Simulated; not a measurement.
# SnO2: C on a O site, part 3 of 4

Aim: put C on a O site into a supercell of SnO2, relax it, and see where its spin, its levels and any extra charge sit.

DFT PBE, scalar-relativistic, plane waves, PAW. Earlier steps stand in the parts before.

## (5) Energy-resolved densities of the defect cell

The input, input.yaml:

```yaml
crystal:
  lattice:
    - [-4.738, -4.738, 3.1865]
    - [-4.738, 4.738, 3.1865]
    - [-9.476, 0.0, -6.373]
  atoms:
    - { symbol: Sn, position: [0.0096583705, -0.0017419591, 0.0040583005] }
    - { symbol: Sn, position: [0.2451937792, 0.2512611025, 0.7480031548] }
    - { symbol: Sn, position: [0.4980413865, 0.5034037871, 0.0009798298] }
    - { symbol: Sn, position: [0.4985697137, 0.5001527716, 0.4996003597] }
    - { symbol: Sn, position: [0.7491847088, 0.7500824702, 0.2505309317] }
    - { symbol: Sn, position: [0.7503727596, 0.7477298483, 0.7487068734] }
    - { symbol: Sn, position: [0.0003871729, -0.0012027076, 0.4996753745] }
    - { symbol: Sn, position: [0.249745919, 0.250508889, 0.2506500883] }
    - { symbol: Sn, position: [0.7442428424, 0.2533069024, 0.7454970733] }
    - { symbol: Sn, position: [0.0001444158, 0.4999854888, 0.498691914] }
    - { symbol: Sn, position: [0.2499825035, 0.7497574191, 0.7495434193] }
    - { symbol: Sn, position: [0.2517298351, 0.7485282968, 0.2526788311] }
    - { symbol: Sn, position: [0.4972097232, 0.0014467084, 0.0001103824] }
    - { symbol: Sn, position: [0.499757622, -7.51152e-05, 0.4999266664] }
    - { symbol: Sn, position: [0.750411406, 0.2494631654, 0.2508029528] }
    - { symbol: Sn, position: [0.000682573, 0.5000163105, 0.0001717662] }
    - { symbol: C, position: [0.7752505529, 0.0856136475, 0.9263580213] }
    - { symbol: O, position: [0.0170085316, 0.3374367637, 0.6731767273] }
    - { symbol: O, position: [0.2677234682, 0.5882768699, 0.9268079315] }
    - { symbol: O, position: [0.267673673, 0.5834769848, 0.4271841009] }
    - { symbol: O, position: [0.5167419252, 0.8324592891, 0.1783444436] }
    - { symbol: O, position: [0.5190487817, 0.8316838318, 0.6751194589] }
    - { symbol: O, position: [0.7673400776, 0.0849870622, 0.42769146] }
    - { symbol: O, position: [0.0185690036, 0.3329780454, 0.1763415334] }
    - { symbol: O, position: [0.6630514222, 0.4820465265, 0.8250254079], spin: -0.03 }
    - { symbol: O, position: [0.9163700342, 0.7310705964, 0.5728267896] }
    - { symbol: O, position: [0.1690698483, 0.9799957518, 0.8236023134], spin: 0.02 }
    - { symbol: O, position: [0.1660803174, 0.9819879559, 0.3238083178] }
    - { symbol: O, position: [0.4147681455, 0.2351044908, 0.0740196013], spin: 0.02 }
    - { symbol: O, position: [0.415209448, 0.2323378898, 0.5723286724] }
    - { symbol: O, position: [0.6655061159, 0.4815568496, 0.3235252351] }
    - { symbol: O, position: [0.9186313774, 0.72820389, 0.0762934861], spin: -0.01 }
    - { symbol: O, position: [0.4747080836, 0.1664423183, 0.8210093887] }
    - { symbol: O, position: [0.7310051283, 0.4177126613, 0.5715082738] }
    - { symbol: O, position: [0.9807925167, 0.6668727968, 0.8242876219] }
    - { symbol: O, position: [0.9826600474, 0.6653140561, 0.323591266] }
    - { symbol: O, position: [0.2357106411, 0.9121996107, 0.075833123] }
    - { symbol: O, position: [0.2312881003, 0.9168524927, 0.5736994383] }
    - { symbol: O, position: [0.4822849692, 0.1652070763, 0.3233680793] }
    - { symbol: O, position: [0.7336058339, 0.4088899348, 0.0716989323] }
    - { symbol: O, position: [0.8332281619, 0.0159527773, 0.675726337], spin: 0.02 }
    - { symbol: O, position: [0.0831864176, 0.2676493875, 0.4260824391] }
    - { symbol: O, position: [0.3332239017, 0.5190909108, 0.6754070657] }
    - { symbol: O, position: [0.3341857982, 0.5186139321, 0.177485132] }
    - { symbol: O, position: [0.5868393317, 0.7686795538, 0.9252550683], spin: -0.02 }
    - { symbol: O, position: [0.5834464687, 0.767813491, 0.4265173517] }
    - { symbol: O, position: [0.8390854548, 0.0148943242, 0.1815965936], spin: 0.01 }
    - { symbol: O, position: [0.0918476019, 0.2701974487, 0.926772472], spin: -0.01 }
magnetization:
  spin_polarized: true
basis:
  ecutwfc: 420
  fft_grid_basis: typed
kpoints:
  mp_grid: { grid: [2, 2, 1] }
hamiltonian:
  xc: pbe
  pseudopotentials: { kind: paw }
scf:
  occupations: { method: gaussian, width: 0.05 }
  n_extra_bands: 18
output:
  forces: true
  stress: false
  eigenvalues: true
  bader: false
  write_density: false
  volumetric_format: npy
  populations: true
  band_densities:
    - { e_range: [-1.01, -0.4] }
    - { e_range: [0.4, 1.01] }
    - { e_range: [0.38, 0.58] }
  dos:
    e_range: [-30, 8]
    de: 0.02
    method: { smearing: { sigma: 0.03, scheme: gaussian } }
    projected: { site_lists: { C: [C], O: [O], Sn: [Sn] } }
checkpoint:
  read: start.run
  write: ck
  compress: false
  write_wavefunctions: false
  write_every: 100000
```

The run is started by

```console
> dft run input.yaml --threads 4 --pin off --max-ram 10240MiB --backend cpu --events-out ev --progress --plain --runs-dir out
```

The program printed, shortened:

```text
Warning: checkpoint.read: spin seed differs: saved 3c322556378e…, current 061dfb6ab02e…; the loaded state replaces the seed-built initial guess (but the starting_ns of a DFT+U solve that opens without the state's occupation matrices), so the run may converge into the producing seed's [...]
Warning: RAYON_NUM_THREADS=4 ignored (pool sized by the plan → 4); use --threads N
scf.n_extra_bands = 18 over 207 filled bands (N_el = 414.0): the run solves 225 bands
[...]
Pseudopotentials: kind: paw
Pseudopotential: Sn, paw, valence charge 14, recommended cutoff 420 eV (normal), Sn.paw
[...]
    40      O      6.8053     0.0224
    41      O      6.8106     0.0001
    42      O      6.8120    -0.0005
    43      O      6.8099     0.0011
    44      O      6.8052    -0.0228
    45      O      6.8108     0.0002
    46      O      6.8090     0.0124
    47      O      6.8092    -0.0124
  spilling = 0.005098 (of n_electrons = 414.000000)
--- Band densities, each state counted as filled ---
  window                                       electrons  max residual (eV)  cut levels
  e_range: [-1.01, -0.4]             2.750000 + 2.750000             1.5e-6           0
  e_range: [0.4, 1.01]               1.250000 + 1.250000             8.6e-7           0
  e_range: [0.38, 0.58]              1.000000 + 1.000000             8.6e-7           0
```

Run time: 2.2 min. Hardware: 4 threads of Arm Neoverse V1, shared host; peak memory 3.4 GiB.

A state near the Fermi level.

The state is localised: about 95 % lies on the atoms within 3.2 Å of the site, which are 25 % of all atoms; mostly on the C atom at the site (70 %). Its character is C 2p (75 %) and O 2p (20 %). The window holds 2 spin-orbitals, empty. The perfect supercell's gap is 1.3 eV at this level.

(Part 3 of 4 ends here.)
